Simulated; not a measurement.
# ZrS (singlet): one geometry, many settings

Aim: run ZrS (singlet) at one geometry under a spread of methods and options, and see what each costs and gives.

Method: the settings change from run to run; program: unnamed code, Gaussian basis.

23 further runs of the same task are left out: 10 for a known fault of the program, 4 that didn't finish, 9 set aside as unsound or not needed. Runs told in other sessions of the task aren't counted.

**1. The system**

The geometry is a PBE0/def2-TZVP stationary point (not a proven minimum) of the parent state, kept for this charge and spin. No spin-orbit coupling is included. Elements past krypton take def2 core potentials.

2 atoms, charge 0, spin multiplicity 1.

Atoms are counted from 1 here; the program's logs count them from 0.

Bond lengths: Zr1–S2 2.183 Å.

**2. CCSD on UHF/def2-SVPD**

Input file in.yaml:

```yaml
crystal:
  periodic: [false, false, false]
  atoms:
    - {symbol: Zr, position_ang: [0.000000, 0.000000, 0.000000]}
    - {symbol: S, position_ang: [0.000000, 0.000000, 2.182917]}
basis:
  gaussian: {orbitals: def2-SVPD}
magnetization: {spin_polarized: true, initial_magnetization: 0}
correlation: {method: ccsd, electrons: outside_noble_gas}
scf: {lower_state_search: off}
```

The run is started by

```
> dft run in.yaml --threads 1 --pin off --events-out ev --progress --plain --max-ram 2393MiB
```

The program printed, shortened:

```text
Functional definition: HF
  name "HF"
  cite "Fock, Z. Phys. 61, 126 (1930) doi:10.1007/BF01340294"
  parent pbe
[...]
564 factors; integrals over basis functions are off by at most 9.0e-4 eV
[...]
mean field -12078.91249828 eV, -443.8918469307 hartree, gradient 8.9e-6 eV, S^2 0.000000; 0 other end points of the search recorded, 0 dependent functions left out
9 core orbitals not correlated: weight in the atoms' cores, before any rotation towards them, 0.993 or more for the frozen orbitals, at most 0.005 for the correlated occupied ones
reference -12078.91249828 eV, -443.8918469307 hartree; 5, 5 occupied and 47, 47 virtual orbitals, 564 factors
second order -6.28040184 eV of doubles, -0.00000000 eV of singles
cycle   1  -6.08342480 eV  change    2.0e-1 eV  update   1.7e-1
[...]
cycle  15  -6.59229477 eV  change    9.1e-6 eV  update   6.3e-6
Total energy: -12085.50479304 eV, -444.1341092949 hartree
Checks for a lower state left out: stability, starts, cluster_reference, orbital_swaps, neighbouring_geometries, increment
```

Run time: 1.5 s. Hardware: 1 thread of Arm Neoverse V1, shared host.

From the report: ⟨S²⟩ of the determinant 0.000 (pure singlet: 0.00); correlation -6.5923 eV; T1 0.039; largest double amplitude 0.13.

**3. CCSD on RHF/def2-SVP**

Input file in.yaml:

```yaml
crystal:
  periodic: [false, false, false]
  atoms:
    - {symbol: Zr, position_ang: [0.000000, 0.000000, 0.000000]}
    - {symbol: S, position_ang: [0.000000, 0.000000, 2.182917]}
basis:
  gaussian: {orbitals: def2-SVP}
magnetization: {spin_polarized: false}
correlation: {method: ccsd, electrons: all, diis_vectors: 4}
accuracy: high
output: {forces: true}
```

The command is unchanged.

The program printed, shortened:

```text
Functional definition: HF
  name "HF"
  cite "Fock, Z. Phys. 61, 126 (1930) doi:10.1007/BF01340294"
  parent pbe
[...]
908 factors; integrals over basis functions are off by at most 3.5e-9 eV
[...]
mean field -12078.77271447 eV, -443.8867099705 hartree, gradient 2.0e-8 eV, S^2 0.000000; 7 other end points of the search recorded, 0 dependent functions left out; unrestricted orbitals would lower it
[...]
determinant -12078.77271447 eV, -443.8867099705 hartree, with singles and doubles -12089.00420396 eV, -444.2627102743 hartree
determinant -12077.42448597 eV, -443.8371634871 hartree, with singles and doubles -12087.02510270 eV, -444.1899796443 hartree
determinant -12075.92860372 eV, -443.7821908284 hartree, with singles and doubles -12085.48723896 eV, -444.1334641942 hartree
reference -12078.77271447 eV, -443.8867099705 hartree; 14, 14 occupied and 35, 35 virtual orbitals, 908 factors
second order -10.14904035 eV of doubles, -0.00000000 eV of singles
cycle   1  -10.23490206 eV  change   -3.4e-3 eV  update   2.8e-3
[...]
cycle  24  -10.23640130 eV  change  -6.3e-10 eV  update   2.3e-9
[...]
Total energy: -12089.00911577 eV, -444.2628907799 hartree
Atom 0 at     0.000000     0.000000     0.000000 Å, force    -0.000000     0.000000     0.841572 eV/Å
Atom 1 at     0.000000     0.000000     2.182917 Å, force     0.000000    -0.000000    -0.841572 eV/Å
Dipole moment:     0.000000     0.000000    -0.756340 e Å
```

It took 16 s on 1 thread of Arm Neoverse V1, shared host.

From the report: correlation -10.2364 eV; T1 0.026; largest double amplitude 0.12.

**4. CCSDT(Q)/B on RHF/def2-SVP**

Edit in.yaml of step 3 so:

```diff
@@ -8,4 +8,3 @@
 magnetization: {spin_polarized: false}
-correlation: {method: ccsd, electrons: all, diis_vectors: 4}
+correlation: {method: ccsdt_q_b, electrons: outside_noble_gas}
 accuracy: high
-output: {forces: true}
```

Launched as before.

The program printed, shortened:

```text
Functional definition: HF
  name "HF"
  cite "Fock, Z. Phys. 61, 126 (1930) doi:10.1007/BF01340294"
  parent pbe
[...]
908 factors; integrals over basis functions are off by at most 3.5e-9 eV
[...]
mean field -12078.77271447 eV, -443.8867099705 hartree, gradient 2.0e-8 eV, S^2 0.000000; 7 other end points of the search recorded, 0 dependent functions left out; unrestricted orbitals would lower it
[...]
determinant -12078.77271447 eV, -443.8867099705 hartree, with singles and doubles -12085.04119739 eV, -444.1170724689 hartree
determinant -12077.42448597 eV, -443.8371634871 hartree, with singles and doubles -12083.16883078 eV, -444.0482642650 hartree
determinant -12075.92860372 eV, -443.7821908284 hartree, with singles and doubles -12081.61636586 eV, -443.9912122317 hartree
9 core orbitals not correlated: weight in the atoms' cores, before any rotation towards them, 0.993 or more for the frozen orbitals, at most 0.005 for the correlated occupied ones
reference -12078.77271447 eV, -443.8867099705 hartree; 5, 5 occupied and 35, 35 virtual orbitals, 908 factors
second order -5.95255618 eV of doubles, -0.00000000 eV of singles
cycle   1  -5.74777526 eV  change    2.0e-1 eV  update   2.0e-1
[...]
cycle  36  -6.81036634 eV  change   3.0e-10 eV  update  4.6e-10
perturbative correction 0.01893287 eV, 0.0006957700 hartree
Total energy: -12085.56414794 eV, -444.1362905472 hartree
```

Run time: 18 s. Hardware: 1 thread of Arm Neoverse V1, shared host; peak memory 0.37 GiB.

From the report: correlation -6.7914 eV; T1 0.042; largest double amplitude 0.19.

**5. HF/def2-SVP**

Input file in.yaml:

```yaml
crystal:
  periodic: [false, false, false]
  atoms:
    - {symbol: Zr, position_ang: [0.000000, 0.000000, 0.000000]}
    - {symbol: S, position_ang: [0.000000, 0.000000, 2.182917]}
basis:
  gaussian: {orbitals: def2-SVP, fitting: {mean_field: def2-universal-jkfit}}
magnetization: {spin_polarized: true, initial_magnetization: 0}
hamiltonian: {xc: hf, pseudopotentials: {relativity: scalar}}
output: {orbitals: {seedname: orbitals}}
```

Same command.

The program printed, shortened:

```text
Functional definition: HF
  name "HF"
  cite "Fock, Z. Phys. 61, 126 (1930) doi:10.1007/BF01340294"
  parent pbe
[...]
383 factors; integrals over basis functions are off by at most 3.1e-2 eV
[...]
mean field -12105.49655180 eV, -444.8687928783 hartree, gradient 7.0e-6 eV, S^2 0.907507; 10 other end points of the search recorded, 0 dependent functions left out
reference -12105.49655180 eV, -444.8687928783 hartree; 14, 14 occupied and 35, 35 virtual orbitals, 383 factors
Total energy: -12105.49655180 eV, -444.8687928783 hartree
Relativity: scalar
```

Run time: 3.5 s. Hardware: 1 thread of Arm Neoverse V1, shared host.

From the report: ⟨S²⟩ of the determinant 0.908 (pure singlet: 0.00). The determinant of HF (⟨S²⟩ 0.91) is far from a pure spin state, so its energy mixes those of several spin states; that is harmless only where they are near-degenerate.

**6. CCSD on RHF/def2-SVP**

Input file in.yaml:

```yaml
crystal:
  periodic: [false, false, false]
  atoms:
    - {symbol: Zr, position_ang: [0.000000, 0.000000, 0.000000]}
    - {symbol: S, position_ang: [0.000000, 0.000000, 2.182917]}
basis:
  gaussian: {orbitals: def2-SVP, fitting: {mean_field: def2-universal-jkfit}}
magnetization: {spin_polarized: false}
correlation: {method: ccsd, electrons: all}
accuracy: high
output: {forces: true}
```

The command is unchanged.

The program printed, shortened:

```text
Functional definition: HF
  name "HF"
  cite "Fock, Z. Phys. 61, 126 (1930) doi:10.1007/BF01340294"
  parent pbe
[...]
383 factors; integrals over basis functions are off by at most 3.1e-2 eV
[...]
mean field -12078.77220324 eV, -443.8866911834 hartree, gradient 2.6e-8 eV, S^2 0.000000; 8 other end points of the search recorded, 0 dependent functions left out; unrestricted orbitals would lower it
determinant -12078.77220324 eV, -443.8866911834 hartree, with singles and doubles -12089.00417591 eV, -444.2627092435 hartree
determinant -12077.42383146 eV, -443.8371394343 hartree, with singles and doubles -12087.02485966 eV, -444.1899707128 hartree
determinant -12075.92825901 eV, -443.7821781606 hartree, with singles and doubles -12085.48730369 eV, -444.1334665732 hartree
reference -12078.77220324 eV, -443.8866911834 hartree; 14, 14 occupied and 35, 35 virtual orbitals, 383 factors
second order -10.14909376 eV of doubles, -0.00000000 eV of singles
cycle   1  -10.23538657 eV  change   -3.4e-3 eV  update   2.8e-3
[...]
cycle  23  -10.23688580 eV  change   -1.2e-9 eV  update   1.3e-9
[...]
Total energy: -12089.00908904 eV, -444.2628897976 hartree
Atom 0 at     0.000000     0.000000     0.000000 Å, force    -0.000000    -0.000000     0.840936 eV/Å
Atom 1 at     0.000000     0.000000     2.182917 Å, force     0.000000     0.000000    -0.840936 eV/Å
Dipole moment:     0.000000    -0.000000    -0.756349 e Å
```

Wall time 11 s (1 thread of Arm Neoverse V1, shared host).

From the report: correlation -10.2369 eV; T1 0.026; largest double amplitude 0.12.

**7. All runs side by side**

```
                       level         correlated  functions  energy (eV)   time
       CCSD on UHF/def2-SVPD  outside noble gas         61  -12085.5048  1.5 s
        CCSD on RHF/def2-SVP                all         49  -12089.0091   16 s
  CCSDT(Q)/B on RHF/def2-SVP  outside noble gas         49  -12085.5641   18 s
HF/def2-SVP (relativity set)                            49  -12105.4966  3.5 s
        CCSD on RHF/def2-SVP                all         49  -12089.0091   11 s
```

**8. Summary of results**

| quantity | value |
| --- | --- |
| runs | 5 |
| quickest | CCSD on UHF/def2-SVPD, 1.5 s |
| slowest | CCSDT(Q)/B on RHF/def2-SVP, 18 s |

Total energies in different bases, with other cores or another treatment of relativity can't be set against each other. CCSDT(Q)/B on RHF/def2-SVP took 12 times as long as CCSD on UHF/def2-SVPD; the jobs differ in more than the method.
